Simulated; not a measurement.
# 2 structures of Ti3Sn: ranking of polymorphs by energy from a Python script

Which structure of Ti3Sn is lowest? Aim: a ranking of polymorphs by energy, for 2 structures of Ti3Sn, run from a script.

All numbers are computed with an electronic-structure code through its Python package. Level of theory: DFT PBEsol, plane waves, PAW.

## Step 1: The structure

Ti3Sn Pm-3m: The structure is cubic, space group Pm-3m (No. 221). Conventional cell: a = 4.157 Å, b = 4.157 Å, c = 4.157 Å, α = 90.00°, β = 90.00°, γ = 90.00°. Around Ti (site symmetry 4/mmm) lie 8 Ti at 2.94 Å and 4 Sn at 2.94 Å. Sn (site symmetry m-3m) is surrounded by 12 Ti at 2.94 Å.

Ti3Sn Fm-3m: It takes space group Fm-3m (No. 225, cubic). The conventional cell has a = 6.610 Å, b = 6.610 Å, c = 6.610 Å, α = 90.00°, β = 90.00°, γ = 90.00°. Ti (site symmetry -43m) is surrounded by 4 Ti at 2.86 Å and 4 Sn at 2.86 Å. Around Ti (site symmetry m-3m) lie 8 Ti at 2.86 Å. Around Sn (site symmetry m-3m) lie 8 Ti at 2.86 Å.

No structure file is read: the coordinates are typed or built in the script.

## Step 2: The script

The input, polymorphs_ti3sn.py:

```python
import logging
import sys
import warnings

import dft
from ase import Atoms
import numpy as np
import spglib

logging.basicConfig(stream=sys.stdout, format="[%(levelname)s] %(message)s")
log = logging.getLogger("dft_job")
log.setLevel(logging.INFO)


def solve(name, crystal):
    calc = (
        crystal.calculation()
        .basis(18 * dft.Ha)
        .functional(dft.Functional.PBESOL)
        .kpoints(spacing=0.15)
        .occupations("cold", width=0.1)
        .stress()
        .band_table()
    )
    return calc.run()


def volume_per_atom(outcome):
    return abs(np.linalg.det(outcome.lattice.cell_ang)) / len(outcome.lattice.sites)


def space_group(outcome):
    sites = outcome.report["lattice"]["sites"]
    kinds = sorted({site["symbol"] for site in sites})
    cell = (outcome.lattice.cell_ang, [site["position_frac"] for site in sites], [kinds.index(site["symbol"]) for site in sites])
    return spglib.get_spacegroup(cell, symprec=0.01)


def pressure_gpa(outcome):
    return float(np.trace(outcome.report["stress_gpa"]) / 3)


def main() -> None:
    warnings.simplefilter("ignore", dft.DeckWarning)

    phases = {}
    atoms = Atoms(
        ["Ti", "Ti", "Ti", "Sn"],
        scaled_positions=[
            [0.5, 0.5, 0.0],
            [0.5, 0.0, 0.5],
            [0.0, 0.5, 0.5],
            [0.0, 0.0, 0.0],
        ],
        cell=[
            [4.156929, 0.0, 0.0],
            [0.0, 4.156929, 0.0],
            [0.0, 0.0, 4.156929],
        ],
        pbc=True,
    )
    pm_3m = dft.Crystal.from_ase(atoms)
    phases["Pm-3m"] = pm_3m
    fm_3m = (
        dft.Lattice.fcc(6.6104)
        .space_group(225)
        .atom("Ti", [0.25, 0.25, 0.75])
        .atom("Ti", [0.0, 0.0, 0.0])
        .atom("Sn", [0.5, 0.0, 0.0])
        .primitive()
    )
    phases["Fm-3m"] = fm_3m

    done = {}
    for name, crystal in phases.items():
        done[name] = solve(name, crystal)
        log.info(f"{name}: {done[name].report['energy_sigma0_ev']:.4f} eV, {len(done[name].lattice.sites)} atoms")

    energy = {name: o.report["energy_sigma0_ev"] / len(o.lattice.sites) for name, o in done.items()}
    lowest = min(energy.values())
    rows = [(name, len(o.lattice.sites), 1000 * (energy[name] - lowest), volume_per_atom(o), space_group(o), pressure_gpa(o)) for name, o in done.items()]
    rows.sort(key=lambda row: row[2])
    log.info("| phase | atoms | dE (meV/atom) | V (A^3/atom) | space group | P (GPa) |")
    log.info("| --- | --- | --- | --- | --- | --- |")
    for row in rows:
        log.info(f"| {row[0]} | {row[1]:d} | {row[2]:.1f} | {row[3]:.3f} | {row[4]} | {row[5]:.2f} |")


if __name__ == "__main__":
    main()
```

## Step 3: The input behind the calls

The engine receives this input (first run):

```yaml
crystal:
  lattice:
    - [4.156929, 0.0, 0.0]
    - [0.0, 4.156929, 0.0]
    - [0.0, 0.0, 4.156929]
  atoms:
    - { symbol: Ti, position: [0.5, 0.5, 0.0] }
    - { symbol: Ti, position: [0.5, 0.0, 0.5] }
    - { symbol: Ti, position: [0.0, 0.5, 0.5] }
    - { symbol: Sn, position: [0.0, 0.0, 0.0] }
basis:
  ecutwfc: 489.804952427784
kpoints:
  mp_grid:
    kspacing: 0.15
hamiltonian:
  xc: pbesol
scf:
  occupations:
    method: cold
    width: 0.1
output:
  stress: true
  eigenvalues: true
```

## Step 4: The run

On the command line:

```
> python polymorphs_ti3sn.py
```

Output:

```text
[INFO] Pm-3m: -13372.6969 eV, 4 atoms
[INFO] Fm-3m: -13372.2986 eV, 4 atoms
[INFO] | phase | atoms | dE (meV/atom) | V (A^3/atom) | space group | P (GPa) |
[INFO] | --- | --- | --- | --- | --- | --- |
[INFO] | Pm-3m | 4 | 0.0 | 17.958 | Pm-3m (221) | -3.72 |
[INFO] | Fm-3m | 4 | 99.6 | 18.054 | Fm-3m (225) | -5.32 |
```

It took 14 s on 1 thread of Arm Neoverse V2, shared host; peak memory 0.5 GiB.

## Step 5: Inputs of later runs

The engine's inputs for the other runs:

Run 2, against run 1:

```diff
@@ -3,3 +3,3 @@
-    - [4.156929, 0.0, 0.0]
-    - [0.0, 4.156929, 0.0]
-    - [0.0, 0.0, 4.156929]
+    bravais: fcc
+    a: 6.6104
+  space_group: 225
@@ -7,4 +7,4 @@
-    - { symbol: Ti, position: [0.5, 0.5, 0.0] }
-    - { symbol: Ti, position: [0.5, 0.0, 0.5] }
-    - { symbol: Ti, position: [0.0, 0.5, 0.5] }
-    - { symbol: Sn, position: [0.0, 0.0, 0.0] }
+    - { symbol: Ti, position: [0.25, 0.25, 0.75] }
+    - { symbol: Ti, position: [0.0, 0.0, 0.0] }
+    - { symbol: Sn, position: [0.5, 0.0, 0.0] }
+  reduce_to_primitive: true
```

## Step 6: Run by run

The 2 runs, in the order started:

| run | space group | energy from run 1 (meV/atom) | pressure (GPa) | SCF cycles | CPU time (s) |
| --- | --- | --- | --- | --- | --- |
| 1 | Pm-3m | 0.00 | -3.72 | 6 | 6.2 |
| 2 | Fm-3m | 99.58 | -5.32 | 7 | 7.2 |

Energies are extrapolated to zero smearing width, as in the script. 

## Step 7: Results

```
        quantity          value
   runs compared              2
          lowest  run 1 (Pm-3m)
next above it by  99.6 meV/atom
```

By space group at the end of each run: Pm-3m (+0 meV an atom, 18.0 Å³) and Fm-3m (+100 meV an atom, 18.1 Å³). Notes:
- Pressure is positive in compression.
- The ranking holds among these structures alone, at zero temperature; the ground state may be another structure. Differences under 10 to 15 meV an atom lie within the error of mesh and functional. Whether this is the phase that is stable at ambient conditions was not tested.
